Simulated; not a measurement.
# Hf: response to strain

Aim: deform Hf (equal xx and yy strain of -3 %) and compute stress, forces and field gradients with LAPW, PAW and all-electron datasets made for the crystal.

Method: DFT PBEsol, scalar-relativistic.

### Step 1. Starting point

It takes space group Im-3m (No. 229, cubic). The conventional cell has a = 3.610 Å, b = 3.610 Å, c = 3.610 Å, α = 90.00°, β = 90.00°, γ = 90.00°. Around Hf (site symmetry m-3m) lie 8 Hf at 3.13 Å.

Coordinates:

```xyz
1
Lattice="-1.8050 1.8050 1.8050 1.8050 -1.8050 1.8050 1.8050 1.8050 -1.8050" Properties=species:S:1:pos:R:3 pbc="T T T"
Hf    0.0000    0.0000    0.0000
```

### Step 2. The deformed structure

Space group Im-3m before, I4/mmm after.

### Step 3. Full-potential LAPW

Contents of input.yaml:

```yaml
crystal:
  lattice:
    - [-1.75085, 1.75085, 1.805]
    - [1.75085, -1.75085, 1.805]
    - [1.75085, 1.75085, -1.805]
  atoms:
    - { symbol: Hf, position: [0.0, 0.0, 0.0] }
kpoints:
  mp_grid: { grid: [14, 14, 14] }
  band_path:
    path:
      - [0.0, 0.0, 0.0]
      - [0.0, 0.0, 0.5]
      - [0.25, 0.25, 0.25]
      - [0.0, 0.5, 0.0]
      - [0.0, 0.0, 0.0]
      - [0.5, 0.5, -0.5]
      - [0.485225, 0.514775, -0.485225]
      - [-0.485225, 0.485225, 0.485225]
      - [0.0, 0.0, 0.0]
    npoints: 5
scf:
  occupations: { method: fermi_dirac, width: 0.05 }
hamiltonian:
  xc: pbesol
  pseudopotentials: { kind: all_electron, lapw: { basis_error: 0.0005 } }
output:
  forces: true
  stress: true
  eigenvalues: true
```

Started as:

```
$ dft run input.yaml --threads 1 --pin off --max-ram 3072MiB --backend cpu --events-out ev --progress --plain --runs-dir out
```

Output, shortened:

```text
LAPW: plane waves up to 7.991 Å⁻¹, error target 5.0e-4 eV per atom; small_component_spin mean_spin; Hf in spheres of 1.532 Å, 36 of its electrons in bands, Dirac shells []
[...]
Pseudopotentials: kind: all_electron
Pseudopotential: Hf, LAPW, valence charge 36, Koelling and Harmon's equation, gaussian nucleus
Functional definition: PBEsol
[...]
Crystal: 1 atoms, lattice volume = 22.133 Å³
Basis set: ecut = 243.28291170025994 eV, 193 PW (Γ), exchange–correlation at level 2
Bands: 22, of which v1, the nominal top of the filled ones, is band 18 counted from 1 (17 counted from 0)
Symmetry: 16 space group operations
Space group: I4/mmm (ITA 139), of the structure as read, at distance tolerance 2.8e-5 Å
k-points: 244 of 2744
[...]
SCF iter   1: F=—  HF=-410126.876043 eV  |F-HF|=—  |Δ(HF+E_count)|=         —  Δρ=1.95e-2  dr2=7.27e-2  ethr=2.01e-4  ⟨swp⟩=2.8  Hψ=34172  notcnv=0
[...]
SCF iter   8: F=-410126.764143 eV  HF=-410126.764143 eV  |F-HF|=4.13e-9  |Δ(HF+E_count)|=   3.36e-8  Δρ=8.92e-6  dr2=1.00e-8  ethr=1.46e-9  ⟨swp⟩=2.0  Hψ=16192  notcnv=0
[...]
NSCF: frozen V_eff on 41 k-points
SCF converged after 8 iterations
Free energy (F): -410126.764143 eV
[...]
E sigma→0 (E₀):  -410126.756261 eV
Entropy (-TS):   -0.015765 eV (-15.765 meV/atom)
Fermi energy:    19.941969 eV
[...]
--- Forces (eV/Å), atoms counted from 1 ---
  atom   1  Hf    -0.00000000    -0.00000000    -0.00000000
[...]
--- Stress (GPa, compression-positive) ---
       -4.260523       0.000000       0.000000
        0.000000      -4.260523      -0.000000
        0.000000      -0.000000      -3.072069
  P = ⅓ Tr σ = -3.8644 GPa (-38.644 kbar)
--- Band table (eV; the first three rows and the last of 244) ---
  k-point 0: bands = ["-180.7730", "-180.7721", "-180.7720", "-180.7701", "-180.7701", "-41.5322", "-9.7860", "-9.7860", "-9.7859", "8.4951", "8.4971", "8.4971", "8.5674", "8.5737", "8.5737", "8.6031", "12.8847", "21.3560", "21.3560", "21.6886", "24.0434", "24.5085"]
[...]
```

Run time: 15 s. Hardware: 1 thread of Intel Xeon 6975P-C (Granite Rapids), shared host; peak memory 0.48 GiB.

In short: pressure -3.86 GPa; no gap.

### Step 4. Frozen-core PAW

Contents of input.yaml:

```yaml
crystal:
  lattice:
    - [-1.75085, 1.75085, 1.805]
    - [1.75085, -1.75085, 1.805]
    - [1.75085, 1.75085, -1.805]
  atoms:
    - { symbol: Hf, position: [0.0, 0.0, 0.0] }
kpoints:
  mp_grid: { grid: [14, 14, 14] }
scf:
  occupations: { method: fermi_dirac, width: 0.05 }
hamiltonian:
  xc: pbesol
  pseudopotentials: { kind: paw }
output:
  forces: true
  stress: true
  eigenvalues: true
  efg: { contact_densities: true }
  write_density: true
  write_potential: true
  elf: true
  volumetric_format: npy
```

Started as:

```
$ dft run input.yaml --threads 1 --pin off --max-ram 3072MiB --backend cpu --events-out ev --progress --plain --runs-dir out
```

Output:

```text
Hf: output.efg is read without spin–orbit coupling, which moves field gradients at and beside such atoms by some per cent and up to a factor of two; PAW files take it under magnetization.noncollinear and magnetization.spin_orbit
Engine: dft
Pseudopotentials: kind: paw
Pseudopotential: Hf, paw, valence charge 26, recommended cutoff 420 eV (normal)
[... 1 set-up line as earlier in the session ...]
  exchange = pbesol_x
  correlation = pbesol_c
Crystal: 1 atoms, lattice volume = 22.133 Å³
Basis set: ecut = 420 eV, 431 PW (Γ), exchange–correlation on 48×48×48 points (8 copies of the dense FFT grid, shifted against one another)
Bands: 17, of which v1, the nominal top of the filled ones, is band 13 counted from 1 (12 counted from 0)
[... 2 set-up lines as earlier in the session ...]
k-points: 244 of 2744
Non-local potential: Hf, projectors of the file, l = 0: 3, l = 1: 2, l = 2: 2, l = 3: 3
PAW form: soft (Blöchl's): semilocal exchange-correlation on the pseudo side does not see the compensation charge
PAW frozen core: Hf, regenerated for the run's functional, and the local potential with it (the file was generated under x = pbe(κ = 0.804, μ = 0.2195149727645171), c = pbe(β = 0.06672455060314922))
PAW one-centre angular grid: Hf, 590 points (default); XC on 64 Gauss nodes
Initial density: superposition of atomic densities (neutral atoms: chi_scale 0, normalization atom), corrected by the library's trained network
Initial wavefunctions: pseudopotential atomic-orbital guess
Functional: x = pbesol(κ = 0.804, μ = 0.12345679012345678), c = pbesol(β = 0.046)
SCF iter   1: F=—  HF=-15597.857816 eV  |F-HF|=—  |Δ(HF+E_count)|=         —  Δρ=3.27e-3  dr2=1.34e-3  ethr=1.77e-3  ⟨swp⟩=5.2  Hψ=17736  notcnv=0
preconditioner: auto → Kerker (q_TF=auto, 2.803 Å⁻¹)  [metal: Δε(μ)=0.004 eV  Ē_g=18.433 eV  σ=0.050 eV  W_gap=0.02  n_scr=12 (ndim 8)  ℏωp=38.7 eV  f_vac=0.000  D(μ)=1.92/eV (n_scr^D=18)]
SCF iter   2: F=—  HF=-15597.857643 eV  |F-HF|=—  |Δ(HF+E_count)|=   1.73e-4  Δρ=1.90e-3  dr2=4.95e-4  ethr=5.16e-6  ⟨swp⟩=2.7  Hψ=9014  notcnv=0
SCF iter   3: F=—  HF=-15597.857675 eV  |F-HF|=—  |Δ(HF+E_count)|=   3.19e-5  Δρ=7.18e-4  dr2=7.29e-5  ethr=1.90e-6  ⟨swp⟩=2.0  Hψ=5856  notcnv=0
SCF iter   4: F=—  HF=-15597.857609 eV  |F-HF|=—  |Δ(HF+E_count)|=   6.57e-5  Δρ=2.06e-4  dr2=6.46e-6  ethr=2.80e-7  ⟨swp⟩=2.1  Hψ=7157  notcnv=0
SCF iter   5: F=—  HF=-15597.857611 eV  |F-HF|=—  |Δ(HF+E_count)|=   2.00e-6  Δρ=2.94e-5  dr2=2.03e-7  ethr=2.49e-8  ⟨swp⟩=2.0  Hψ=6122  notcnv=0
SCF iter   6: F=—  HF=-15597.857611 eV  |F-HF|=—  |Δ(HF+E_count)|=   3.34e-7  Δρ=7.04e-6  dr2=6.04e-9  ethr=3.85e-10  ⟨swp⟩=10.1  Hψ=31390  notcnv=0
SCF iter   7: F=-15597.857611 eV  HF=-15597.857611 eV  |F-HF|=1.04e-8  |Δ(HF+E_count)|=   1.12e-9  Δρ=1.83e-6  dr2=4.07e-10  ethr=2.32e-11  ⟨swp⟩=7.4  Hψ=24436  notcnv=0
SCF 1 converged in 7 iterations: F = -15597.857611 eV  dr2 = 4.07e-10
SCF converged after 7 iterations
Free energy (F): -15597.857611 eV
Harris-Foulkes:  -15597.857611 eV  (|F-HF|=1.04e-8)
Internal energy: -15597.841848 eV  (E = F + TS)
E sigma→0 (E₀):  -15597.849729 eV
Entropy (-TS):   -0.015762 eV (-15.762 meV/atom)
Fermi energy:    19.619841 eV
--- Per-component energies (eV) ---
  E_band       = 39.977574
  E_kinetic    = 425.014715
  E_local      = -5047.138934  (includes V_loc(G=0)·N_el)
  E_nonlocal   = -1238.812846
  E_hartree    = 2373.852327
  E_xc         = -297.704584
  E_vxc        = -265.925900  (∫ρ·V_xc dr)
  E_paw        = -6807.231426  (= ΣΔE_a)
  E_vpaw       = 1419.137019  (= ΣTr[D̂ρ^β])
  E_aug_tail   = -0.000001  (compensation charges beyond the density's cutoff)
  E_ewald      = -5007.072190
  E_core_change = 1.251092  (= ΣΔE_core)
  E_smearing   = -0.015762  (= −TS)
  E_closure    = 0.000000  (closes the sum)
  Σ components = -15597.857611   (vs F -15597.857611, Δ=0.00e0)
--- Forces (eV/Å), atoms counted from 1 ---
  atom   1  Hf     0.00000000     0.00000000     0.00000000
  max |Σ_I F_I| component: 1.08e-30 eV/Å
--- Stress (GPa, compression-positive) ---
       -4.285899       0.000000       0.000000
        0.000000      -4.285899       0.000000
        0.000000       0.000000      -3.095914
  P = ⅓ Tr σ = -3.8892 GPa (-38.892 kbar)
--- PAW observables at the nuclei: V_zz in 10²¹ V/m², potentials from the cell's mean, atoms counted from 1 ---
  atom   1  Hf V_zz =    +0.059016   η = 0.0000   by run symmetry: allowed
            electrostatic potential = -14183.759899 V   contact ρ = 7519139.385660 e/Å³
--- Band table (eV; the first three rows and the last of 244) ---
  k-point 0: bands = ["-41.8499", "-10.1071", "-10.1071", "-10.1070", "8.1796", "8.1817", "8.1817", "8.2522", "8.2584", "8.2584", "8.2876", "12.5634", "21.0344", "21.0344", "21.3670", "23.7222", "24.1873"]
  k-point 1: bands = ["-41.8463", "-10.1523", "-10.1218", "-10.1080", "8.1825", "8.1830", "8.1842", "8.2515", "8.2558", "8.2573", "8.2839", "12.7586", "20.8910", "21.2272", "21.3016", "23.7365", "23.9710"]
  k-point 2: bands = ["-41.8362", "-10.2771", "-10.1631", "-10.1106", "8.1866", "8.1905", "8.1916", "8.2482", "8.2487", "8.2542", "8.2754", "13.3170", "20.5190", "21.0242", "21.7965", "23.6474", "23.7948"]
  k-point 243: bands = ["-41.7245", "-10.7393", "-10.6876", "-10.6876", "8.1637", "8.2137", "8.2137", "8.2148", "8.2643", "8.2643", "8.2670", "16.9677", "17.0554", "26.4095", "26.4764", "26.5193", "26.5193"]
```

Run time: 4.7 s. Hardware: 1 thread of Intel Xeon 6975P-C (Granite Rapids), shared host; peak memory 0.46 GiB.

Result: pressure -3.89 GPa; no gap; Vzz Hf 0.06 (η = 0.00) (10²¹ V/m²).

The fields are shown in the conventional cell of this run's space group, carried over from its grid by interpolation.

Density in a lattice plane of the grid's cell (edges 3.50 and 3.61 Å, at 0.000 of the third edge), which holds Hf.

Values in e/Å³, 12 rows by 12 columns:
```
23.78 16.29  5.54  1.26  0.28  0.19  0.17  0.19  0.28  1.26  5.54 16.28
 7.46  5.17  1.89  0.56  0.22  0.18  0.17  0.18  0.22  0.56  1.88  5.17
 1.51  1.11  0.52  0.27  0.19  0.18  0.17  0.18  0.19  0.27  0.52  1.11
 0.27  0.25  0.21  0.19  0.18  0.17  0.17  0.17  0.18  0.19  0.21  0.25
 0.18  0.18  0.17  0.17  0.17  0.17  0.17  0.17  0.17  0.17  0.17  0.18
 0.16  0.16  0.17  0.17  0.17  0.17  0.17  0.17  0.17  0.17  0.17  0.16
 0.18  0.18  0.17  0.17  0.17  0.17  0.17  0.17  0.17  0.17  0.17  0.18
 0.27  0.25  0.21  0.19  0.18  0.17  0.17  0.17  0.18  0.19  0.21  0.25
 1.51  1.11  0.52  0.27  0.19  0.18  0.17  0.18  0.19  0.27  0.52  1.11
 7.46  5.17  1.88  0.56  0.22  0.18  0.17  0.18  0.22  0.56  1.89  5.17
23.78 16.28  5.54  1.26  0.28  0.19  0.17  0.19  0.28  1.26  5.54 16.29
35.56 24.31  8.18  1.77  0.31  0.19  0.17  0.19  0.31  1.77  8.18 24.31
```
Columns run along the first of these edges and rows up along the second, over one cell in 12 and 12 even steps from the bottom left corner. Atoms in the plane (fractional): Hf at (0.00, 0.00).

ELF in the same plane.

Ten even steps from ' ' (0.14) to '@' (0.84):
```
@@@@@@@@@@**--..    ..--==--..    ..--**@@@@@@@@
@@@@@@@@%%++::    ..::======::..    ::++%%@@@@@@
@@@@%%##**--..    ..--==++==--..    ..--**##%%@@
####**==--..    ..--==++**++==--..    ..--==**##
----::....    ..::==++******++==::..    ....::--
            ..::--==++++**++++==--::..          
        ..::--====++++++++++++++====--::..      
....::::--====++++++++======++++++++====--::::..
----====++++++++++++==========++++++++++++====--
====++++++****++++==============++++****++++++==
----====++++++++++++==========++++++++++++====--
....::::--====++++++++======++++++++====--::::..
        ..::--====++++++++++++++====--::..      
            ..::--==++++**++++==--::..          
----::....    ..::==++******++==::..    ....::--
####**==--..    ..--==++**++==--..    ..--==**##
@@@@%%##**--..    ..--==++==--..    ..--**##%%@@
@@@@@@@@%%++::    ..::======::..    ::++%%@@@@@@
@@@@@@@@@@**--..    ..--==--..    ..--**@@@@@@@@
%%@@@@@@@@##==..    ..--==--..    ..==##@@@@@@@@
```
Columns run along the first of these edges and rows up along the second, over one cell in 24 and 20 even steps from the bottom left corner. Atoms in the plane (fractional): Hf at (0.00, 0.00).

Both are smooth fields of the valence electrons: close to the nuclei they are not physical.

Maxima of ELF outside the ion cores: 0.58 between the atoms, 1.9 Å from Hf.

### Step 5. Datasets made for this crystal

Changes to input.yaml since step 4:

```diff
@@ -13,3 +13,3 @@
   xc: pbesol
-  pseudopotentials: { kind: paw }
+  pseudopotentials: { kind: all_electron, datasets: crystal }
 output:
@@ -19,5 +19 @@
   efg: { contact_densities: true }
-  write_density: true
-  write_potential: true
-  elf: true
-  volumetric_format: npy
```

Started as:

```
$ dft run input.yaml --threads 1 --pin off --max-ram 3072MiB --backend cpu --events-out ev --progress --plain --runs-dir out
```

Output, shortened:

```text
[...]
band count auto-derived: 18 (N_el = 26.0; filled up to band 13; 17 by the electrons, moments and atoms)
Hf: output.efg is read without spin–orbit coupling, which moves field gradients at and beside such atoms by some per cent and up to a factor of two; PAW files take it under magnetization.noncollinear and magnetization.spin_orbit
[...]
[... 1 set-up line as earlier in the session ...]
Pseudopotential: Hf, paw, valence charge 26, recommended cutoff 400 eV (normal), Koelling and Harmon's equation, gaussian nucleus
[... 1 set-up line as earlier in the session ...]
[...]
Crystal: 1 atoms, lattice volume = 22.133 Å³
Basis set: ecut = 400 eV, 389 PW (Γ), exchange–correlation on 40×40×40 points (8 copies of the dense FFT grid, shifted against one another)
Bands: 18, of which v1, the nominal top of the filled ones, is band 13 counted from 1 (12 counted from 0)
[... 1 set-up line as earlier in the session ...]
[...]
Fermi energy:    19.941971 eV
[...]
  The terms above E_closure are by the made datasets' own strengths, without shells solved beside the bands.
--- Forces (eV/Å), atoms counted from 1 ---
  atom   1  Hf     0.00000000     0.00000000     0.00000000
[...]
--- Stress (GPa, compression-positive) ---
       -4.261662      -0.000000       0.000000
       -0.000000      -4.261662      -0.000000
        0.000000      -0.000000      -3.072775
  P = ⅓ Tr σ = -3.8654 GPa (-38.654 kbar)
--- PAW observables at the nuclei: V_zz in 10²¹ V/m², potentials from the cell's mean, atoms counted from 1 ---
  atom   1  Hf V_zz =    +0.071470   η = 0.0000   by run symmetry: allowed
            electrostatic potential = -14181.069382 V   contact ρ = 7515626.876272 e/Å³
--- Band table (eV; the first three rows and the last of 244) ---
  k-point 0: bands = ["-41.5322", "-9.7860", "-9.7860", "-9.7859", "8.4951", "8.4971", "8.4971", "8.5674", "8.5737", "8.5737", "8.6031", "12.8847", "21.3560", "21.3560", "21.6887", "24.0435"]
[...]
```

It took 12 s on 1 thread of Intel Xeon 6975P-C (Granite Rapids), shared host; peak memory 0.63 GiB.

This run gives: pressure -3.87 GPa; no gap; Vzz Hf 0.07 (η = 0.00) (10²¹ V/m²).

### Step 6. Stress and forces compared

Stress (GPa, compression positive):

| method | xx | yy | zz | yz | xz | xy |
| --- | --- | --- | --- | --- | --- | --- |
| LAPW | -4.26 | -4.26 | -3.07 | 0.00 | 0.00 | 0.00 |
| PAW | -4.29 | -4.29 | -3.10 | 0.00 | 0.00 | 0.00 |
| crystal datasets | -4.26 | -4.26 | -3.07 | 0.00 | 0.00 | 0.00 |

| method | pressure (GPa) | Vzz Hf (10²¹ V/m²) | SCF cycles, all passes |
| --- | --- | --- | --- |
| LAPW | -3.86 | – | 8 |
| PAW | -3.89 | 0.06 | 7 |
| crystal datasets | -3.87 | 0.07 | 9 |

### Step 7. Results

| quantity | value |
| --- | --- |
| pressure | LAPW -3.86, PAW -3.89, crystal datasets -3.87 GPa |
| largest shear or deviatoric stress (LAPW) | 0.79 GPa |

What this shows: The largest part of the stress beyond the pressure is 0.79 GPa in size, in the zz component. No run of the undeformed cell stands beside it, so the pressure holds what the given cell had before the change. PAW: stress within 0.03 GPa of LAPW. Crystal datasets: stress within 0.01 GPa of LAPW. Spin-orbit coupling is left out, though the cell holds Hf; in elements this heavy it can shift bands and gaps by tenths of an eV.
